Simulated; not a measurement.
# Mg: stress in a strained cell

Aim: deform Mg (equal xx and yy strain of +1 %) and compute stress, forces and field gradients with LAPW, PAW and all-electron datasets made for the crystal.

Computed with an electronic-structure code (DFT PBE, scalar-relativistic, unless a step's input says otherwise).

## Step 1: The system as given

The structure is hexagonal, space group P6_3/mmc (No. 194). The conventional cell has a = 3.209 Å, b = 3.209 Å, c = 5.210 Å, α = 90.00°, β = 90.00°, γ = 120.00°. Around Mg (site symmetry -6m2) lie 12 Mg at 3.20 to 3.21 Å.

Structure file:

```xyz
2
Lattice="3.2093 0.0000 0.0000 -1.6046 2.7793 0.0000 0.0000 0.0000 5.2103" Properties=species:S:1:pos:R:3 pbc="T T T"
Mg    0.0000    1.8529    1.3026
Mg    1.6046    0.9264    3.9077
```

Atoms are numbered in the order of the input: Mg1, Mg2.

## Step 2: The deformed structure

Space group P6_3/mmc before, P6_3/mmc after.

## Step 3: Full-potential LAPW

Contents of input.yaml:

```yaml
crystal:
  lattice:
    - [3.2413642478, 0.0, 0.0]
    - [-1.6206821239, 2.8071037816, 0.0]
    - [0.0, 0.0, 5.21033]
  atoms:
    - { symbol: Mg, position: [0.3333333333, 0.6666666667, 0.25] }
    - { symbol: Mg, position: [0.6666666667, 0.3333333333, 0.75] }
kpoints:
  mp_grid: { grid: [12, 12, 7] }
  band_path:
    path:
      - [0.0, 0.0, 0.0]
      - [0.5, 0.0, 0.0]
      - [0.3333333333, 0.3333333333, 0.0]
      - [0.0, 0.0, 0.0]
      - [0.0, 0.0, 0.5]
      - [0.5, 0.0, 0.5]
      - [0.3333333333, 0.3333333333, 0.5]
      - [0.0, 0.0, 0.5]
      - [0.5, 0.0, 0.5]
    npoints: 5
scf:
  occupations: { method: fermi_dirac, width: 0.08 }
hamiltonian:
  xc: pbe
  pseudopotentials: { kind: all_electron, lapw: { basis_error: 0.0005 } }
output:
  forces: true
  stress: true
  eigenvalues: true
```

Command:

```console
$ dft run input.yaml --threads 1 --pin off --max-ram 3072MiB --backend cpu --events-out ev --progress --plain --runs-dir out
```

Output, shortened:

```text
LAPW: plane waves up to 5.494 Å⁻¹, error target 5.0e-4 eV per atom; small_component_spin mean_spin; Mg in spheres of 1.604 Å, 10 of its electrons in bands, Dirac shells []
[...]
Pseudopotentials: kind: all_electron
Pseudopotential: Mg, LAPW, valence charge 10, Koelling and Harmon's equation, gaussian nucleus
Functional definition: PBE
[...]
Crystal: 2 atoms, lattice volume = 47.408 Å³
Basis set: ecut = 115.0076096818325 eV, 135 PW (Γ), exchange–correlation at level 2
Bands: 14, of which v1, the nominal top of the filled ones, is band 10 counted from 1 (9 counted from 0)
Symmetry: 24 space group operations
Space group: P63/mmc (ITA 194), of the structure as read, at distance tolerance 3.6e-5 Å
k-points: 76 of 1008
[...]
SCF iter   1: F=—  HF=-10902.792355 eV  |F-HF|=—  |Δ(HF+E_count)|=         —  Δρ=7.56e-3  dr2=2.29e-2  ethr=1.14e-4  ⟨swp⟩=3.2  Hψ=8054  notcnv=0
[...]
the basis was enlarged: its passes take 38.8 KiB over the memory plan, 1 of 1 planned eigensolver slots
[...]
SCF iter   6: F=-10902.779025 eV  HF=-10902.779025 eV  |F-HF|=5.48e-10  |Δ(HF+E_count)|=   3.88e-8  Δρ=9.83e-7  dr2=3.95e-10  ethr=7.44e-10  ⟨swp⟩=2.8  Hψ=3153  notcnv=0
[...]
NSCF: frozen V_eff on 41 k-points
SCF converged after 6 iterations
Free energy (F): -10902.779025 eV
[...]
E sigma→0 (E₀):  -10902.769926 eV
Entropy (-TS):   -0.018199 eV (-9.100 meV/atom)
Fermi energy:    5.098840 eV
[...]
--- Forces (eV/Å), atoms counted from 1 ---
  atom   1  Mg     0.00000000     0.00000000     0.00000000
  atom   2  Mg     0.00000000    -0.00000000    -0.00000000
[...]
--- Stress (GPa, compression-positive) ---
       -1.046151      -0.000000       0.000000
       -0.000000      -1.046151       0.000000
        0.000000       0.000000      -1.262401
  P = ⅓ Tr σ = -1.1182 GPa (-11.182 kbar)
--- Band table (eV; the first three rows and the last of 76) ---
  k-point 0: bands = ["-70.9086", "-70.9059", "-37.6798", "-37.6541", "-37.6541", "-37.6505", "-37.6495", "-37.6495", "-1.6519", "3.5672", "3.9901", "15.7916", "15.7916", "15.8205"]
[...]
```

Run time: 4.2 s. Hardware: 1 thread of Arm Neoverse V2, shared host; peak memory 0.23 GiB.

This run gives: pressure -1.12 GPa; no gap.

## Step 4: PAW with frozen cores

Contents of input.yaml:

```yaml
crystal:
  lattice:
    - [3.2413642478, 0.0, 0.0]
    - [-1.6206821239, 2.8071037816, 0.0]
    - [0.0, 0.0, 5.21033]
  atoms:
    - { symbol: Mg, position: [0.3333333333, 0.6666666667, 0.25] }
    - { symbol: Mg, position: [0.6666666667, 0.3333333333, 0.75] }
kpoints:
  mp_grid: { grid: [12, 12, 7] }
scf:
  occupations: { method: fermi_dirac, width: 0.08 }
hamiltonian:
  xc: pbe
  pseudopotentials: { kind: paw }
output:
  forces: true
  stress: true
  eigenvalues: true
  efg: { contact_densities: true }
```

Command:

```console
$ dft run input.yaml --threads 1 --pin off --max-ram 3072MiB --backend cpu --events-out ev --progress --plain --runs-dir out
```

Output, shortened:

```text
[...]
Pseudopotentials: kind: paw
Pseudopotential: Mg, paw, valence charge 10, recommended cutoff 420 eV (normal)
[... 1 set-up line as earlier in the session ...]
[...]
Crystal: 2 atoms, lattice volume = 47.408 Å³
Basis set: ecut = 420 eV, 941 PW (Γ), exchange–correlation on 48×48×72 points (8 copies of the dense FFT grid, shifted against one another)
Bands: 14, of which v1, the nominal top of the filled ones, is band 10 counted from 1 (9 counted from 0)
[... 2 set-up lines as earlier in the session ...]
k-points: 76 of 1008
[...]
SCF iter   1: F=—  HF=-3847.609930 eV  |F-HF|=—  |Δ(HF+E_count)|=         —  Δρ=9.33e-4  dr2=4.95e-4  ethr=1.77e-3  ⟨swp⟩=5.0  Hψ=5425  notcnv=0
[...]
--- Forces (eV/Å), atoms counted from 1 ---
  atom   1  Mg    -0.00000000     0.00000000     0.00000000
  atom   2  Mg    -0.00000000    -0.00000000    -0.00000000
[...]
--- Stress (GPa, compression-positive) ---
       -1.027447       0.000000       0.000000
        0.000000      -1.027447       0.000000
        0.000000       0.000000      -1.243467
  P = ⅓ Tr σ = -1.0995 GPa (-10.995 kbar)
--- PAW observables at the nuclei: V_zz in 10²¹ V/m², potentials from the cell's mean, atoms counted from 1 ---
  atom   1  Mg V_zz =    +0.060582   η = 0.0000   by run symmetry: allowed
            electrostatic potential = -1098.304737 V   contact ρ = 7800.737530 e/Å³
  atom   2  Mg V_zz =    +0.060582   η = 0.0000   by run symmetry: allowed
            electrostatic potential = -1098.304737 V   contact ρ = 7800.737530 e/Å³
--- Band table (eV; the first three rows and the last of 76) ---
  k-point 0: bands = ["-70.6569", "-70.6543", "-37.4261", "-37.4003", "-37.4003", "-37.3967", "-37.3957", "-37.3957", "-1.4031", "3.8164", "4.2400", "16.0326", "16.0326", "16.0669"]
[...]
```

It took 2 s on 1 thread of Arm Neoverse V2, shared host; peak memory 0.32 GiB.

This run gives: pressure -1.10 GPa; no gap; Vzz Mg1 0.06 (η = 0.00) (10²¹ V/m²).

## Step 5: Datasets made for this crystal

Edit input.yaml of step 4 so:

```diff
@@ -14,3 +14,3 @@
   xc: pbe
-  pseudopotentials: { kind: paw }
+  pseudopotentials: { kind: all_electron, datasets: crystal }
 output:
```

Command:

```console
$ dft run input.yaml --threads 1 --pin off --max-ram 3072MiB --backend cpu --events-out ev --progress --plain --runs-dir out
```

Output, shortened:

```text
[...]
band count auto-derived: 7 (N_el = 4.0; filled up to band 2; 6 by the electrons, moments and atoms)
[...]
[... 1 set-up line as earlier in the session ...]
Pseudopotential: Mg, paw, valence charge 2, recommended cutoff 100 eV (normal), Koelling and Harmon's equation, gaussian nucleus
[... 1 set-up line as earlier in the session ...]
[...]
Crystal: 2 atoms, lattice volume = 47.408 Å³
Basis set: ecut = 100 eV, 111 PW (Γ), exchange–correlation on 24×24×36 points (8 copies of the dense FFT grid, shifted against one another)
Bands: 7, of which v1, the nominal top of the filled ones, is band 2 counted from 1 (1 counted from 0)
[... 2 set-up lines as earlier in the session ...]
k-points: 76 of 1008
[...]
SCF iter   1: F=—  HF=-10902.797771 eV  |F-HF|=—  |Δ(HF+E_count)|=         —  Δρ=1.39e-2  dr2=1.13e-1  ethr=2.77e-3  ⟨swp⟩=3.4  Hψ=3541  notcnv=0
[...]
  The terms above E_closure are by the made datasets' own strengths, without shells solved beside the bands.
--- Forces (eV/Å), atoms counted from 1 ---
  atom   1  Mg     0.00000000     0.00000000     0.00000000
  atom   2  Mg     0.00000000    -0.00000000    -0.00000000
[...]
--- Stress (GPa, compression-positive) ---
       -1.048330      -0.000000       0.000000
       -0.000000      -1.048330       0.000000
        0.000000       0.000000      -1.264033
  P = ⅓ Tr σ = -1.1202 GPa (-11.202 kbar)
--- PAW observables at the nuclei: V_zz in 10²¹ V/m², potentials from the cell's mean, atoms counted from 1 ---
  atom   1  Mg V_zz =    +0.064219   η = 0.0000   by run symmetry: allowed
            electrostatic potential = -1098.280374 V   contact ρ = 7805.116584 e/Å³
  atom   2  Mg V_zz =    +0.064219   η = 0.0000   by run symmetry: allowed
            electrostatic potential = -1098.280374 V   contact ρ = 7805.116584 e/Å³
--- Band table (eV; the first three rows and the last of 76) ---
  k-point 0: bands = ["-1.6519", "3.5672", "3.9901", "15.7916", "15.7916"]
[...]
```

Run time: 1.5 s. Hardware: 1 thread of Arm Neoverse V2, shared host; peak memory 0.25 GiB.

Read from it: pressure -1.12 GPa; no gap; Vzz Mg1 0.06 (η = 0.00) (10²¹ V/m²).

## Step 6: Stress and forces compared

Stress (GPa, compression positive):

```csv
method,xx,yy,zz,yz,xz,xy
LAPW,-1.05,-1.05,-1.26,0.00,0.00,0.00
PAW,-1.03,-1.03,-1.24,0.00,0.00,0.00
crystal datasets,-1.05,-1.05,-1.26,0.00,0.00,0.00
```

```
          method  pressure (GPa)  Vzz Mg1 (10²¹ V/m²)  SCF cycles, all passes
            LAPW           -1.12                    –                       6
             PAW           -1.10                 0.06                       6
crystal datasets           -1.12                 0.06                       5
```

## Step 7: Results

| quantity | value |
| --- | --- |
| pressure | LAPW -1.12, PAW -1.10, crystal datasets -1.12 GPa |
| largest shear or deviatoric stress (LAPW) | 0.14 GPa |

The largest part of the stress beyond the pressure is 0.14 GPa in size, in the zz component; the atoms are carried along and not relaxed. No run of the undeformed cell stands beside it, so the pressure holds what the given cell had before the change. PAW: stress within 0.02 GPa of LAPW. Crystal datasets: stress within 0.01 GPa of LAPW.
